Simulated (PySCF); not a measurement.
# PBE/6-31G(d,p) (spherical functions) run of Si2H2OF2 (SMILES F[Si]1(F)O[SiH2]1)

What is the vertical ionisation energy of Si2H2OF2 at PBE/6-31G** (spherical functions)? The job is set up through a Python script.

Program for the calculation: PySCF 2.14.0.

**1. Starting point**

Si2H2OF2 has 7 atoms, charge 0, and is taken as a singlet. SMILES: `F[Si]1(F)O[SiH2]1`. The shape is that of a PBE0-D4/def2-TZVP optimisation.

Bond lengths: F1–Si2 1.578 Å, Si2–F3 1.578 Å, Si2–O4 1.648 Å, Si2–Si5 2.174 Å, O4–Si5 1.718 Å, Si5–H6 1.482 Å, Si5–H7 1.482 Å. Some angles: F1–Si2–F3 105.1°, F1–Si2–O4 114.7°, F1–Si2–Si5 127.3°, F3–Si2–O4 114.7°, F3–Si2–Si5 127.3°, O4–Si2–Si5 51.2°, Si2–O4–Si5 80.4°, Si2–Si5–O4 48.4°, Si2–Si5–H6 124.7°, Si2–Si5–H7 124.7°.

**2. The energy at PBE/6-31G(d,p) (spherical functions)**

The input, run.py:

```python
from pyscf import gto, dft

mol = gto.M(
    atom=[
    ('F', (0.424200, -1.612100, 1.693800)),
    ('Si', (0.037900, -1.026000, 0.280100)),
    ('F', (-0.194200, -2.288000, -0.639100)),
    ('O', (1.103500, 0.077900, -0.322100)),
    ('Si', (-0.304800, 1.058600, -0.232800)),
    ('H', (-0.202300, 2.188800, 0.720000)),
    ('H', (-0.802800, 1.532800, -1.545500)),
],
    verbose=4,
    max_memory=1860,
    spin=0,
    basis='6-31g**',
)

mf = dft.RKS(mol, xc='pbe')
mf.grids.level = 4
mf.conv_tol = 1e-10
mf.kernel()
if not mf.converged:
    mf = mf.newton().run(mf.mo_coeff, mf.mo_occ)

energy = mf.e_tot
print(f'total energy: {energy:.8f} hartree')
```

The run is started by

```console
OMP_NUM_THREADS=1 python run.py
```

The log of the run:

```text
PySCF version 2.14.0

[INPUT] num. atoms = 7
[INPUT] num. electrons = 56
[INPUT] charge = 0
[INPUT] spin (= nelec alpha-beta = 2S) = 0
[INPUT] symmetry False subgroup None
[INPUT] Mole.unit = angstrom
[INPUT] Symbol           X                Y                Z      unit          X                Y                Z       unit  Magmom
[INPUT]  1 F      0.424200000000  -1.612100000000   1.693800000000 AA    0.801621822040  -3.046427485411   3.200818109788 Bohr   0.0
[INPUT]  2 Si     0.037900000000  -1.026000000000   0.280100000000 AA    0.071620620121  -1.938859003804   0.529312287491 Bohr   0.0
[INPUT]  3 F     -0.194200000000  -2.288000000000  -0.639100000000 AA   -0.366984813391  -4.323693373005  -1.207723966210 Bohr   0.0
[INPUT]  4 O      1.103500000000   0.077900000000  -0.322100000000 AA    2.085312778458   0.147209665104  -0.608680784722 Bohr   0.0
[INPUT]  5 Si    -0.304800000000   1.058600000000  -0.232800000000 AA   -0.575988522767   2.000464075465  -0.439928241799 Bohr   0.0
[INPUT]  6 H     -0.202300000000   2.188800000000   0.720000000000 AA   -0.382291595000   4.136232541448   1.360602809687 Bohr   0.0
[INPUT]  7 H     -0.802800000000   1.532800000000  -1.545500000000 AA   -1.517072132801   2.896572203733  -2.920571725515 Bohr   0.0

nuclear repulsion = 309.676526587267
number of shells = 40
number of NR pGTOs = 197
number of NR cGTOs = 88
basis = 6-31g**
ecp = {}

******** <class 'pyscf.dft.rks.RKS'> ********
method = RKS
initial guess = minao
damping factor = 0
level_shift factor = 0
DIIS = <class 'pyscf.scf.diis.CDIIS'>
diis_start_cycle = 1
diis_space = 8
diis_damp = 0
SCF conv_tol = 1e-10
SCF conv_tol_grad = None
SCF max_cycles = 50
direct_scf = True
direct_scf_tol = 1e-13
XC library pyscf.dft.libxc version 7.0.0
    S. Lehtola, C. Steigemann, M. J.T. Oliveira, and M. A.L. Marques.,  SoftwareX 7, 1–5 (2018)
XC functionals = pbe
    J. P. Perdew, K. Burke, and M. Ernzerhof.,  Phys. Rev. Lett. 77, 3865 (1996)
    J. P. Perdew, K. Burke, and M. Ernzerhof.,  Phys. Rev. Lett. 78, 1396 (1997)
    J. P. Perdew, K. Burke, and M. Ernzerhof.,  Phys. Rev. Lett. 77, 3865 (1996)
    J. P. Perdew, K. Burke, and M. Ernzerhof.,  Phys. Rev. Lett. 78, 1396 (1997)
radial grids:
    Treutler-Ahlrichs [JCP 102, 346 (1995); DOI:10.1063/1.469408] (M4) radial grids

becke partition: Becke, JCP 88, 2547 (1988); DOI:10.1063/1.454033
pruning grids: <function nwchem_prune>
grids dens level: 4
symmetrized grids: False
atomic radii adjust function: <function treutler_atomic_radii_adjust>
small_rho_cutoff = 0
Set gradient conv threshold to 1e-05
Initial guess from minao.
tot grids = 175184
init E= -855.198859305552
  HOMO = -0.284260947249341  LUMO = -0.0968414604742334  gap/eV = 5.09994
cycle= 1 E= -854.389391825751  delta_E= 0.809  |g|= 1.13  |ddm|= 2.76
  HOMO = -0.11951569406355  LUMO = -0.0733607799762703  gap/eV = 1.25594
cycle= 2 E= -852.609694725975  delta_E= 1.78  |g|= 2.99  |ddm|= 4.46
  HOMO = -0.233121199794323  LUMO = -0.0643818703662777  gap/eV = 4.59163
cycle= 3 E= -854.5762439046  delta_E= -1.97  |g|= 0.466  |ddm|=    4
  HOMO = -0.220462619234288  LUMO = -0.0746864935083513  gap/eV = 3.96677
cycle= 4 E= -854.612258202005  delta_E= -0.036  |g|= 0.262  |ddm|= 0.646
  HOMO = -0.233814239003155  LUMO = -0.0820243726372443  gap/eV = 4.13041
cycle= 5 E= -854.623105923399  delta_E= -0.0108  |g|= 0.0574  |ddm|= 0.232
  HOMO = -0.231349487453997  LUMO = -0.0783657192978611  gap/eV = 4.16290
cycle= 6 E= -854.624294084402  delta_E= -0.00119  |g|= 0.0212  |ddm|= 0.147
  HOMO = -0.230868510395334  LUMO = -0.0778973461766461  gap/eV = 4.16256
cycle= 7 E= -854.624428026171  delta_E= -0.000134  |g|= 0.00468  |ddm|= 0.0323
  HOMO = -0.231243698913119  LUMO = -0.0780097579043191  gap/eV = 4.16971
cycle= 8 E= -854.624433075586  delta_E= -5.05e-06  |g|= 0.0008  |ddm|= 0.00595
  HOMO = -0.231185158980328  LUMO = -0.0779610958270558  gap/eV = 4.16944
cycle= 9 E= -854.624433232598  delta_E= -1.57e-07  |g|= 0.000168  |ddm|= 0.000947
  HOMO = -0.2312042017442  LUMO = -0.077967727114856  gap/eV = 4.16978
cycle= 10 E= -854.624433239911  delta_E= -7.31e-09  |g|= 3.15e-05  |ddm|= 0.000301
  HOMO = -0.231201438636208  LUMO = -0.0779663532626009  gap/eV = 4.16974
cycle= 11 E= -854.624433240194  delta_E= -2.82e-10  |g|= 7.42e-06  |ddm|= 5.19e-05
  HOMO = -0.231201262218778  LUMO = -0.0779662632159575  gap/eV = 4.16974
cycle= 12 E= -854.624433240196  delta_E= -2.27e-12  |g|= 4.86e-06  |ddm|= 8.68e-06
  HOMO = -0.231201466003979  LUMO = -0.077966270656515  gap/eV = 4.16974
Extra cycle  E= -854.624433240185  delta_E= 1.14e-11  |g|= 1.04e-05  |ddm|= 1.18e-05
converged SCF energy = -854.624433240185
total energy: -854.62443324 hartree
```

It took 16 s on 1 thread of Arm Neoverse V1, shared host; peak memory 0.44 GiB.

**3. The doublet cation at the same level**

The input, calc.py:

```python
from pyscf import gto, dft

system = gto.M(
    atom='''
F        0.424200      -1.612100       1.693800
Si       0.037900      -1.026000       0.280100
F       -0.194200      -2.288000      -0.639100
O        1.103500       0.077900      -0.322100
Si      -0.304800       1.058600      -0.232800
H       -0.202300       2.188800       0.720000
H       -0.802800       1.532800      -1.545500
''',
    basis='6-31g**',
    max_memory=1860,
    charge=1,
    spin=1,
    verbose=3,
)

mf = dft.UKS(system)
mf.xc = 'pbe'
mf.conv_tol = 1e-10
mf.grids.level = 4
mf.kernel()
if not mf.converged:
    mf = mf.newton().run(mf.mo_coeff, mf.mo_occ)

e_tot = mf.e_tot
print('Final energy', e_tot)
```

The run is started by

```console
OMP_NUM_THREADS=1 python calc.py
```

The log of the run:

```text
converged SCF energy = -854.271129770324  <S^2> = 0.75149207  2S+1 = 2.0014915
Final energy -854.2711297703238
```

Wall time 29 s (1 thread of Arm Neoverse V1, shared host); peak memory 0.46 GiB.

**4. Outcome**

Level: PBE/6-31G** (spherical functions).

| quantity | value |
| --- | --- |
| singlet Si2H2OF2: total energy | -854.62443 Eh |
| singlet Si2H2OF2: dipole moment | 2.03 D |
| singlet Si2H2OF2: HOMO energy | -6.29 eV |
| singlet Si2H2OF2: LUMO energy | -2.12 eV |
| singlet Si2H2OF2: HOMO–LUMO gap | 4.17 eV |
| doublet cation: total energy | -854.27113 Eh |
| doublet cation: HOMO energy (highest over α and β) | -14.06 eV |
| doublet cation: LUMO energy (lowest over α and β) | -12.89 eV |
| doublet cation: ⟨S²⟩ | 0.751 |
| vertical ionisation energy (to the doublet cation) | 9.614 eV |

**Reading.** The vertical ionisation energy comes to 9.61 eV (222 kcal/mol). −ε(HOMO) before ionisation, 6.29 eV, is 3.32 eV below this ionisation energy. Mulliken charges (doublet cation) run from -0.35 on O4 to +1.09 on Si2; they depend strongly on the basis.
